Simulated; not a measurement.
**CH8BGaSn: one molecule under many settings**

Aim: run CH8BGaSn under a spread of inputs, and see what each costs and gives.

Computed with an electronic-structure code, Gaussian basis. Level: the settings change from run to run.

## (1) The relaxed structure

The structure was relaxed beforehand with PBE0-D4 in a triple-zeta def2 set. Sn takes a core potential in def2 sets; no spin-orbit term is included.

SMILES `C[BH][SnH2][GaH2]`, 12 atoms, charge 0, spin multiplicity 1.

Atoms are counted from 1 here; the program's logs count them from 0.

Bond lengths: C1–B2 1.549 Å, C1–H5 1.094 Å, C1–H6 1.091 Å, C1–H7 1.104 Å, B2–Sn3 2.246 Å, B2–H8 1.199 Å, Sn3–Ga4 2.622 Å, Sn3–H9 1.717 Å, Sn3–H10 1.713 Å, Ga4–H11 1.575 Å, Ga4–H12 1.576 Å. Angles: B2–C1–H5 113.5°, B2–C1–H6 116.7°, B2–C1–H7 103.7°, H5–C1–H6 110.1°, H5–C1–H7 104.9°, H6–C1–H7 106.6°, C1–B2–Sn3 123.0°, C1–B2–H8 119.3°, Sn3–B2–H8 117.7°, B2–Sn3–Ga4 109.6°, B2–Sn3–H9 110.9°, B2–Sn3–H10 112.5°, Ga4–Sn3–H9 107.9°, Ga4–Sn3–H10 109.0°, H9–Sn3–H10 106.8°, Sn3–Ga4–H11 121.3°, Sn3–Ga4–H12 120.4°, H11–Ga4–H12 118.3°.

## (2) r2SCANh/def2-SVP

Set apart from the defaults: charge -1, multiplicity 2, atoms shaken by 0.15 Å, D4 dispersion.

Input file in.yaml:

```yaml
crystal:
  periodic: [false, false, false]
  atoms:
    - {symbol: C, position_ang: [-0.832501, 1.961315, -0.058160]}
    - {symbol: B, position_ang: [-0.524639, 0.811403, 0.834529]}
    - {symbol: Sn, position_ang: [1.237785, -0.380939, 0.419317]}
    - {symbol: Ga, position_ang: [0.165089, -2.692703, -0.639881]}
    - {symbol: H, position_ang: [-2.034005, 2.080763, 0.084667]}
    - {symbol: H, position_ang: [-0.850292, 1.610771, -1.082444]}
    - {symbol: H, position_ang: [-0.559443, 2.885308, 0.187665]}
    - {symbol: H, position_ang: [-0.518130, 0.986460, 2.032398]}
    - {symbol: H, position_ang: [2.123156, -0.114797, -1.278504]}
    - {symbol: H, position_ang: [2.529053, -0.798189, 1.677919]}
    - {symbol: H, position_ang: [0.173622, -4.281824, 0.531926]}
    - {symbol: H, position_ang: [-0.417883, -3.214234, -1.862964]}
basis:
  gaussian: {orbitals: def2-SVP}
total_charge: -1
magnetization: {spin_polarized: true, initial_magnetization: 1}
hamiltonian: {xc: {name: r2SCANh}, dispersion: d4}
output: {forces: true}
```

On the command line:

```bash
$ dft run in.yaml --threads 2 --pin off --events-out ev --progress --plain --max-ram 32768MiB --backend cpu
```

Standard output:

```text
Functional definition: r2SCANh
  name "r2SCANh"
  cite "Bursch, Neugebauer, Ehlert & Grimme, J. Chem. Phys. 156, 134105 (2022) doi:10.1063/5.0086040"
  cite "Furness, Kaplan, Ning, Perdew & Sun, J. Phys. Chem. Lett. 11, 8208 (2020) doi:10.1021/acs.jpclett.0c02405"
  cite "Furness, Kaplan, Ning, Perdew & Sun, J. Phys. Chem. Lett. 11, 9248 (2020) doi:10.1021/acs.jpclett.0c03077"
  parent r2scan
  parameter a = 0.1
  parameter k0 = 0.174
  parameter k1 = 0.065
  parameter a1 = 4.9479
  exchange = (1 - a)*r2scan_x(k0 = k0, k1 = k1, a1 = a1) + a*exact_x
  correlation = r2scan_c
1364 factors; integrals over basis functions are off by at most 1.4e-3 eV
mean field evaluation 1: about -60038.2339 eV, gradient 3.0e1 eV
mean field evaluation 2: about -60029.9769 eV, gradient 4.5e1 eV
mean field evaluation 4: about -60042.5771 eV, gradient 2.2e0 eV
mean field evaluation 8: about -60042.6381 eV, gradient 2.4e-1 eV
mean field evaluation 16: about -60042.6389 eV, gradient 6.3e-4 eV
mean field evaluation 32: about -60042.2829 eV, gradient 5.7e0 eV
mean field -60042.63885151 eV, -2206.5262794306 hartree, gradient 7.6e-5 eV, S^2 0.763474; 3 other end points of the search recorded, 0 dependent functions left out
the calculation of the forces begins
reference -60042.63886761 eV, -2206.5262800222 hartree; 37, 36 occupied and 89, 90 virtual orbitals, 1364 factors
Total energy: -60042.72260819 eV, -2206.5293574320 hartree
Atom 0 at    -0.832501     1.961315    -0.058160 Å, force    -6.152108    -2.977372    -1.852279 eV/Å
Atom 1 at    -0.524639     0.811403     0.834529 Å, force     1.226250    -1.160834     2.312734 eV/Å
Atom 2 at     1.237785    -0.380939     0.419317 Å, force     1.169585    -1.221069    -1.453728 eV/Å
Atom 3 at     0.165089    -2.692703    -0.639881 Å, force     1.702185    -0.567334     3.826991 eV/Å
Atom 4 at    -2.034005     2.080763     0.084667 Å, force     1.914083    -0.075523    -0.222769 eV/Å
Atom 5 at    -0.850292     1.610771    -1.082444 Å, force     0.665920     0.757037    -0.924451 eV/Å
Atom 6 at    -0.559443     2.885308     0.187665 Å, force     2.067545     4.391618     0.618005 eV/Å
Atom 7 at    -0.518130     0.986460     2.032398 Å, force    -0.426361    -0.139526     0.426998 eV/Å
Atom 8 at     2.123156    -0.114797    -1.278504 Å, force    -0.299361     0.051394     1.201223 eV/Å
Atom 9 at     2.529053    -0.798189     1.677919 Å, force    -0.587497     0.026785    -0.751883 eV/Å
Atom 10 at     0.173622    -4.281824     0.531926 Å, force    -0.151877     1.484315    -1.095404 eV/Å
Atom 11 at    -0.417883    -3.214234    -1.862964 Å, force    -1.128366    -0.569493    -2.085437 eV/Å
Dipole moment:     0.216293     0.234423    -0.321278 e Å
```

It took 15 s on 2 threads of AMD EPYC 7R13, shared host; peak memory 0.55 GiB.

Largest force 7.081 eV/Å, ⟨S²⟩ 0.763.

## (3) PBE-QIDH/def2-mTZVP

Set apart from the defaults: atoms shaken by 0.08 Å.

Input file in.yaml:

```yaml
crystal:
  periodic: [false, false, false]
  atoms:
    - {symbol: C, position_ang: [-0.940518, 1.980647, -0.165049]}
    - {symbol: B, position_ang: [-0.424040, 1.014934, 0.919596]}
    - {symbol: Sn, position_ang: [1.257619, -0.601100, 0.190381]}
    - {symbol: Ga, position_ang: [0.174875, -2.679452, -0.510902]}
    - {symbol: H, position_ang: [-2.063596, 2.043605, -0.002357]}
    - {symbol: H, position_ang: [-0.746956, 1.932584, -1.253031]}
    - {symbol: H, position_ang: [-0.641000, 2.741746, 0.293454]}
    - {symbol: H, position_ang: [-0.889563, 0.977493, 1.793015]}
    - {symbol: H, position_ang: [2.387278, 0.243065, -1.064438]}
    - {symbol: H, position_ang: [2.345199, -0.771539, 1.478384]}
    - {symbol: H, position_ang: [-0.108250, -3.866220, 0.280913]}
    - {symbol: H, position_ang: [-0.437291, -2.928579, -2.008101]}
basis:
  gaussian: {orbitals: def2-mTZVP}
hamiltonian: {xc: {name: PBE-QIDH}}
```

Same command.

Standard output:

```text
Functional definition: PBE-QIDH
  name "PBE-QIDH"
  cite "Brémond, Sancho-García, Pérez-Jiménez & Adamo, J. Chem. Phys. 141, 031101 (2014) doi:10.1063/1.4890314"
  cite "Perdew, Burke & Ernzerhof, Phys. Rev. Lett. 77, 3865 (1996) doi:10.1103/PhysRevLett.77.3865"
  parameter a = 3^(-1/3)
  parameter c = 1/3
  exchange = (1 - a)*pbe_x + a*exact_x
  correlation = (1 - c)*pbe_c + c*(mp2_os + mp2_ss)
1403 factors; integrals over basis functions are off by at most 1.1e-3 eV
mean field evaluation 1: about -60013.8939 eV, gradient 3.7e1 eV
mean field evaluation 2: about -60013.9995 eV, gradient 3.7e1 eV
mean field evaluation 4: about -60017.3552 eV, gradient 3.3e0 eV
mean field evaluation 8: about -60017.3795 eV, gradient 1.9e-1 eV
mean field evaluation 16: about -60017.3796 eV, gradient 1.6e-4 eV
mean field -60017.37962650 eV, -2205.5980200330 hartree, gradient 3.3e-6 eV, S^2 0.000000; 0 other end points of the search recorded, 0 dependent functions left out
15 core orbitals not correlated: weight in the atoms' cores, before any rotation towards them, 1.000 or more for the frozen orbitals, at most 0.000 for the correlated occupied ones
reference -60017.37964567 eV, -2205.5980207373 hartree; 21, 21 occupied and 98, 98 virtual orbitals, 1403 factors
second order -16.78550951 eV of doubles, -0.00000000 eV of singles
Total energy: -60022.97481551 eV, -2205.8036394363 hartree
```

Run time: 5.5 s. Hardware: 2 threads of AMD EPYC 7R13, shared host; peak memory 0.36 GiB.

## (4) PBE-QIDH/def2-TZVPP

This run has charge +1, multiplicity 2, relativity set to scalar.

Input file in.yaml:

```yaml
crystal:
  periodic: [false, false, false]
  atoms:
    - {symbol: C, position_ang: [-0.983421, 1.997977, -0.129746]}
    - {symbol: B, position_ang: [-0.380552, 0.939346, 0.827036]}
    - {symbol: Sn, position_ang: [1.232203, -0.494627, 0.205719]}
    - {symbol: Ga, position_ang: [0.150877, -2.748807, -0.584494]}
    - {symbol: H, position_ang: [-2.051873, 2.172875, 0.029172]}
    - {symbol: H, position_ang: [-0.777791, 1.871470, -1.193235]}
    - {symbol: H, position_ang: [-0.492328, 2.938105, 0.177508]}
    - {symbol: H, position_ang: [-0.780179, 0.872875, 1.955472]}
    - {symbol: H, position_ang: [2.145443, 0.140988, -1.101906]}
    - {symbol: H, position_ang: [2.341003, -0.822493, 1.469912]}
    - {symbol: H, position_ang: [-0.001825, -3.970571, 0.397142]}
    - {symbol: H, position_ang: [-0.401537, -2.897149, -2.052588]}
basis:
  gaussian: {orbitals: def2-TZVPP}
total_charge: 1
magnetization: {spin_polarized: true, initial_magnetization: 1}
hamiltonian: {xc: {name: PBE-QIDH}, pseudopotentials: {relativity: scalar}}
output: {forces: true}
```

On the command line:

```bash
$ dft run in.yaml --threads 2 --pin off --events-out ev --progress --plain --max-ram 32768MiB --backend cuda --devices 0, --max-vram 18GiB
```

Standard output:

```text
Functional definition: PBE-QIDH
  name "PBE-QIDH"
  cite "Brémond, Sancho-García, Pérez-Jiménez & Adamo, J. Chem. Phys. 141, 031101 (2014) doi:10.1063/1.4890314"
  cite "Perdew, Burke & Ernzerhof, Phys. Rev. Lett. 77, 3865 (1996) doi:10.1103/PhysRevLett.77.3865"
  parameter a = 3^(-1/3)
  parameter c = 1/3
  exchange = (1 - a)*pbe_x + a*exact_x
  correlation = (1 - c)*pbe_c + c*(mp2_os + mp2_ss)
1765 factors; integrals over basis functions are off by at most 1.1e-3 eV
mean field evaluation 1: about -60415.6657 eV, gradient 3.5e1 eV
mean field evaluation 2: about -60415.6632 eV, gradient 3.5e1 eV
mean field evaluation 4: about -60422.2535 eV, gradient 4.8e0 eV
mean field evaluation 8: about -60422.4693 eV, gradient 4.3e-1 eV
mean field evaluation 16: about -60422.4784 eV, gradient 1.3e-2 eV
mean field evaluation 32: about -60421.7081 eV, gradient 5.6e0 eV
mean field -60422.47841933 eV, -2220.4851260833 hartree, gradient 3.5e-6 eV, S^2 0.782720; 2 other end points of the search recorded, 0 dependent functions left out
15 core orbitals not correlated: weight in the atoms' cores, before any rotation towards them, 1.000 or more for the frozen orbitals, at most 0.000 for the correlated occupied ones
reference -60422.47843729 eV, -2220.4851267434 hartree; 21, 20 occupied and 236, 237 virtual orbitals, 1765 factors
second order -25.31302037 eV of doubles, -0.00000000 eV of singles
the calculation of the forces begins
Total energy: -60430.91611075 eV, -2220.7952055238 hartree
Relativity: scalar
Atom 0 at    -0.983421     1.997977    -0.129746 Å, force     0.843237    -0.270313    -0.278048 eV/Å
Atom 1 at    -0.380552     0.939346     0.827036 Å, force    -2.263634     0.900807     0.156304 eV/Å
Atom 2 at     1.232203    -0.494627     0.205719 Å, force     1.833906     0.781301     0.190716 eV/Å
Atom 3 at     0.150877    -2.748807    -0.584494 Å, force    -1.358552    -1.943859    -0.682359 eV/Å
Atom 4 at    -2.051873     2.172875     0.029172 Å, force     0.162473    -0.224605     0.157899 eV/Å
Atom 5 at    -0.777791     1.871470    -1.193235 Å, force    -0.090819     0.089080     0.153204 eV/Å
Atom 6 at    -0.492328     2.938105     0.177508 Å, force    -0.061821    -0.102700    -0.021247 eV/Å
Atom 7 at    -0.780179     0.872875     1.955472 Å, force     0.595859    -0.294067    -0.090300 eV/Å
Atom 8 at     2.145443     0.140988    -1.101906 Å, force    -0.228111    -0.262082     0.188075 eV/Å
Atom 9 at     2.341003    -0.822493     1.469912 Å, force    -0.260961    -0.076904    -0.272785 eV/Å
Atom 10 at    -0.001825    -3.970571     0.397142 Å, force     0.390316     0.781805     0.080483 eV/Å
Atom 11 at    -0.401537    -2.897149    -2.052588 Å, force     0.438106     0.621537     0.418058 eV/Å
Dipole moment:    -0.356599     0.218405     0.013098 e Å
```

It took 15 s on 1 × H100 (card shared with other runs) with 2 threads of AMD EPYC 7R13, shared host; peak host memory 1.7 GiB.

Largest force 2.468 eV/Å, ⟨S²⟩ 0.783.

## (5) r2SCAN0/def2-mTZVP

Options: charge -1, multiplicity 2, density fitting with def2-universal-jkfit, a grid of angular degree 11, D3(BJ) with three-body dispersion.

Edit in.yaml of step 4 so:

```diff
@@ -16,6 +16,5 @@
 basis:
-  gaussian: {orbitals: def2-TZVPP}
-total_charge: 1
+  gaussian: {orbitals: def2-mTZVP, fitting: {mean_field: def2-universal-jkfit}, final_grid: {core_spheres: 5, valence_spheres: 4, degree: 11}}
+total_charge: -1
 magnetization: {spin_polarized: true, initial_magnetization: 1}
-hamiltonian: {xc: {name: PBE-QIDH}, pseudopotentials: {relativity: scalar}}
-output: {forces: true}
+hamiltonian: {xc: {name: r2SCAN0}, dispersion: d3bjatm}
```

On the command line:

```bash
$ dft run in.yaml --threads 2 --pin off --events-out ev --progress --plain --max-ram 32768MiB --backend cpu
```

Standard output:

```text
Functional definition: r2SCAN0
  name "r2SCAN0"
  cite "Bursch, Neugebauer, Ehlert & Grimme, J. Chem. Phys. 156, 134105 (2022) doi:10.1063/5.0086040"
  cite "Furness, Kaplan, Ning, Perdew & Sun, J. Phys. Chem. Lett. 11, 8208 (2020) doi:10.1021/acs.jpclett.0c02405"
  cite "Furness, Kaplan, Ning, Perdew & Sun, J. Phys. Chem. Lett. 11, 9248 (2020) doi:10.1021/acs.jpclett.0c03077"
  parent r2scan
  parameter a = 0.25
  parameter k0 = 0.174
  parameter k1 = 0.065
  parameter a1 = 4.9479
  exchange = (1 - a)*r2scan_x(k0 = k0, k1 = k1, a1 = a1) + a*exact_x
  correlation = r2scan_c
778 factors; integrals over basis functions are off by at most 6.6e-1 eV
mean field evaluation 1: about -60048.3645 eV, gradient 2.9e1 eV
mean field evaluation 2: about -60043.7884 eV, gradient 3.9e1 eV
mean field evaluation 4: about -60052.2861 eV, gradient 3.4e0 eV
mean field evaluation 8: about -60052.3458 eV, gradient 5.4e-1 eV
mean field evaluation 16: about -60052.3504 eV, gradient 4.2e-3 eV
mean field -60052.35042727 eV, -2206.8831732570 hartree, gradient 3.4e-5 eV, S^2 0.772069; 2 other end points of the search recorded, 0 dependent functions left out
reference -60052.35045199 eV, -2206.8831741655 hartree; 37, 36 occupied and 97, 98 virtual orbitals, 778 factors
Total energy: -60052.43519296 eV, -2206.8862883386 hartree
```

It took 9 s on 2 threads of AMD EPYC 7R13, shared host; peak memory 0.38 GiB.

⟨S²⟩ 0.772.

## (6) wB97M-V/def2-TZVPD

Set apart from the defaults: coordinates scaled by 0.96.

Input file in.yaml:

```yaml
crystal:
  periodic: [false, false, false]
  atoms:
    - {symbol: C, position_ang: [-0.944084, 1.918058, -0.124556]}
    - {symbol: B, position_ang: [-0.365330, 0.901772, 0.793954]}
    - {symbol: Sn, position_ang: [1.182915, -0.474842, 0.197490]}
    - {symbol: Ga, position_ang: [0.144842, -2.638854, -0.561114]}
    - {symbol: H, position_ang: [-1.969798, 2.085960, 0.028005]}
    - {symbol: H, position_ang: [-0.746679, 1.796611, -1.145506]}
    - {symbol: H, position_ang: [-0.472635, 2.820581, 0.170408]}
    - {symbol: H, position_ang: [-0.748972, 0.837960, 1.877253]}
    - {symbol: H, position_ang: [2.059626, 0.135349, -1.057830]}
    - {symbol: H, position_ang: [2.247363, -0.789593, 1.411115]}
    - {symbol: H, position_ang: [-0.001752, -3.811748, 0.381256]}
    - {symbol: H, position_ang: [-0.385475, -2.781263, -1.970485]}
basis:
  gaussian: {orbitals: def2-TZVPD}
hamiltonian: {xc: {name: wB97M-V}}
output: {forces: true}
```

The command is unchanged.

Standard output:

```text
Functional definition: wB97M-V
  name "wB97M-V"
  cite "Mardirossian & Head-Gordon, J. Chem. Phys. 144, 214110 (2016) doi:10.1063/1.4952647"
  cite "Becke, J. Chem. Phys. 107, 8554 (1997) doi:10.1063/1.475007"
  cite "Vydrov & Van Voorhis, J. Chem. Phys. 133, 244103 (2010) doi:10.1063/1.3521275"
  # Of w^i u^j: cxij and so on, Table III.
  parameter omega = 0.3/bohr
  parameter cx = 0.15
  parameter cx01 = 1.007
  parameter cx10 = 0.259
  parameter css00 = 0.443
  parameter css04 = -1.437
  parameter css10 = -4.535
  parameter css20 = -3.390
  parameter css43 = 4.278
  parameter cos00 = 1.000
  parameter cos10 = 1.358
  parameter cos20 = 2.924
  parameter cos21 = -8.812
  parameter cos60 = -1.390
  parameter cos61 = 9.142
  parameter b = 6.0
  parameter c = 0.01
  gx(w, u) = 1 - cx + cx01*u + cx10*w
  gss(w, u) = css00 + css04*u^4 + css10*w + css20*w^2 + css43*w^4*u^3
  gos(w, u) = cos00 + cos10*w + (cos20 + cos21*u)*w^2 + (cos60 + cos61*u)*w^6
  exchange = spin_sum(e_x_unif_sr(omega)*gx(b97_w, b97_u_x)) + cx*exact_x_sr(omega) + exact_x_lr(omega)
  correlation = spin_sum(e_c_pw_mod_same_spin*gss(b97_w, b97_u_same))
      + integral(e_c_pw_mod_opposite_spin*gos(b97_w_opposite, b97_u_opposite)) + vv10(b, c)
1596 factors; their error is unknown
605 factors; integrals over basis functions are off by at most 6.9e-6 eV
mean field evaluation 1: about -60041.9586 eV, gradient 4.7e1 eV
mean field evaluation 2: about -60043.8772 eV, gradient 3.9e1 eV
mean field evaluation 4: about -60046.5489 eV, gradient 2.3e0 eV
mean field evaluation 8: about -60046.5666 eV, gradient 5.6e-2 eV
mean field evaluation 16: about -60046.6832 eV, gradient 2.0e-4 eV
mean field -60046.68320549 eV, -2206.6749066979 hartree, gradient 4.0e-5 eV, S^2 0.000000; 0 other end points of the search recorded, 0 dependent functions left out
the calculation of the forces begins
reference -60046.68329402 eV, -2206.6749099516 hartree; 36, 36 occupied and 220, 220 virtual orbitals, 1596 factors
Total energy: -60046.68329402 eV, -2206.6749099516 hartree
Atom 0 at    -0.944084     1.918058    -0.124556 Å, force    -0.270320    -0.089127    -0.295943 eV/Å
Atom 1 at    -0.365330     0.901772     0.793954 Å, force     0.428320    -0.610337     0.427991 eV/Å
Atom 2 at     1.182915    -0.474842     0.197490 Å, force    -0.005351    -0.203324    -0.020325 eV/Å
Atom 3 at     0.144842    -2.638854    -0.561114 Å, force     0.064502     0.104948     0.043222 eV/Å
Atom 4 at    -1.969798     2.085960     0.028005 Å, force    -1.558573     0.299013     0.224213 eV/Å
Atom 5 at    -0.746679     1.796611    -1.145506 Å, force     0.306701    -0.157595    -1.598285 eV/Å
Atom 6 at    -0.472635     2.820581     0.170408 Å, force     0.691157     1.321146     0.443370 eV/Å
Atom 7 at    -0.748972     0.837960     1.877253 Å, force    -0.401942    -0.042571     1.084081 eV/Å
Atom 8 at     2.059626     0.135349    -1.057830 Å, force     0.512159     0.370900    -0.749074 eV/Å
Atom 9 at     2.247363    -0.789593     1.411115 Å, force     0.637516    -0.189870     0.727960 eV/Å
Atom 10 at    -0.001752    -3.811748     0.381256 Å, force    -0.088449    -0.706050     0.551376 eV/Å
Atom 11 at    -0.385475    -2.781263    -1.970485 Å, force    -0.315719    -0.097134    -0.838587 eV/Å
Dipole moment:    -0.194035     0.209371    -0.024496 e Å
```

Run time: 28 s. Hardware: 2 threads of AMD EPYC 7R13, shared host; peak memory 1.3 GiB.

Largest force 1.635 eV/Å, dipole 1.38 D.

## (7) PBEsol/def2-SVPD

This run has atoms shaken by 0.03 Å, D4 dispersion.

Input file in.yaml:

```yaml
crystal:
  periodic: [false, false, false]
  atoms:
    - {symbol: C, position_ang: [-0.977926, 1.964998, -0.152821]}
    - {symbol: B, position_ang: [-0.336134, 0.922427, 0.805770]}
    - {symbol: Sn, position_ang: [1.272717, -0.448860, 0.208534]}
    - {symbol: Ga, position_ang: [0.124808, -2.786625, -0.567648]}
    - {symbol: H, position_ang: [-2.015451, 2.165769, -0.055031]}
    - {symbol: H, position_ang: [-0.794498, 1.876428, -1.164038]}
    - {symbol: H, position_ang: [-0.468408, 2.966300, 0.182748]}
    - {symbol: H, position_ang: [-0.767607, 0.855061, 1.898303]}
    - {symbol: H, position_ang: [2.113131, 0.169979, -1.123992]}
    - {symbol: H, position_ang: [2.356738, -0.882104, 1.478661]}
    - {symbol: H, position_ang: [0.017342, -3.997924, 0.444237]}
    - {symbol: H, position_ang: [-0.382979, -2.910560, -2.079902]}
basis:
  gaussian: {orbitals: def2-SVPD}
hamiltonian: {xc: {name: PBEsol}, dispersion: d4}
output: {forces: true}
```

Launched as before.

Standard output:

```text
Functional definition: PBEsol
  name "PBEsol"
  cite "Perdew et al., Phys. Rev. Lett. 100, 136406 (2008) doi:10.1103/PhysRevLett.100.136406"
  cite "Perdew, Burke & Ernzerhof, Phys. Rev. Lett. 77, 3865 (1996) doi:10.1103/PhysRevLett.77.3865"
  parent pbesol
  exchange = pbesol_x
  correlation = pbesol_c
1608 factors; their error is unknown
mean field evaluation 1: about -59968.3574 eV, gradient 6.3e1 eV
mean field evaluation 2: about -59898.1573 eV, gradient 1.3e2 eV
mean field evaluation 4: about -59977.1086 eV, gradient 1.3e1 eV
mean field evaluation 8: about -59977.7528 eV, gradient 2.4e-1 eV
mean field evaluation 16: about -59977.7107 eV, gradient 3.8e-4 eV
mean field -59977.71071515 eV, -2204.1402144295 hartree, gradient 3.2e-5 eV, S^2 0.000000; 0 other end points of the search recorded, 0 dependent functions left out
the calculation of the forces begins
reference -59977.71077879 eV, -2204.1402167679 hartree; 36, 36 occupied and 138, 138 virtual orbitals, 1608 factors
Total energy: -59977.80147760 eV, -2204.1435498880 hartree
Atom 0 at    -0.977926     1.964998    -0.152821 Å, force     1.610824     1.045713     2.632085 eV/Å
Atom 1 at    -0.336134     0.922427     0.805770 Å, force    -0.206613     0.425681    -0.780958 eV/Å
Atom 2 at     1.272717    -0.448860     0.208534 Å, force    -0.317350    -0.824569     0.127140 eV/Å
Atom 3 at     0.124808    -2.786625    -0.567648 Å, force     0.259634     0.491427    -0.097316 eV/Å
Atom 4 at    -2.015451     2.165769    -0.055031 Å, force    -1.783638     0.251085     0.574533 eV/Å
Atom 5 at    -0.794498     1.876428    -1.164038 Å, force     0.854528    -0.279481    -3.008489 eV/Å
Atom 6 at    -0.468408     2.966300     0.182748 Å, force    -0.495542    -1.121378    -0.318919 eV/Å
Atom 7 at    -0.767607     0.855061     1.898303 Å, force    -0.298696    -0.126822     1.061073 eV/Å
Atom 8 at     2.113131     0.169979    -1.123992 Å, force     0.333744     0.095794    -0.357412 eV/Å
Atom 9 at     2.356738    -0.882104     1.478661 Å, force     0.060384     0.046928    -0.040427 eV/Å
Atom 10 at     0.017342    -3.997924     0.444237 Å, force    -0.044926     0.029762    -0.046370 eV/Å
Atom 11 at    -0.382979    -2.910560    -2.079902 Å, force     0.027651    -0.034140     0.255061 eV/Å
Dipole moment:    -0.171771     0.160326    -0.054398 e Å
```

Run time: 3.6 s. Hardware: 2 threads of AMD EPYC 7R13, shared host; peak memory 0.27 GiB.

Largest force 3.258 eV/Å, dipole 1.16 D.

[end of part 1 of 2]
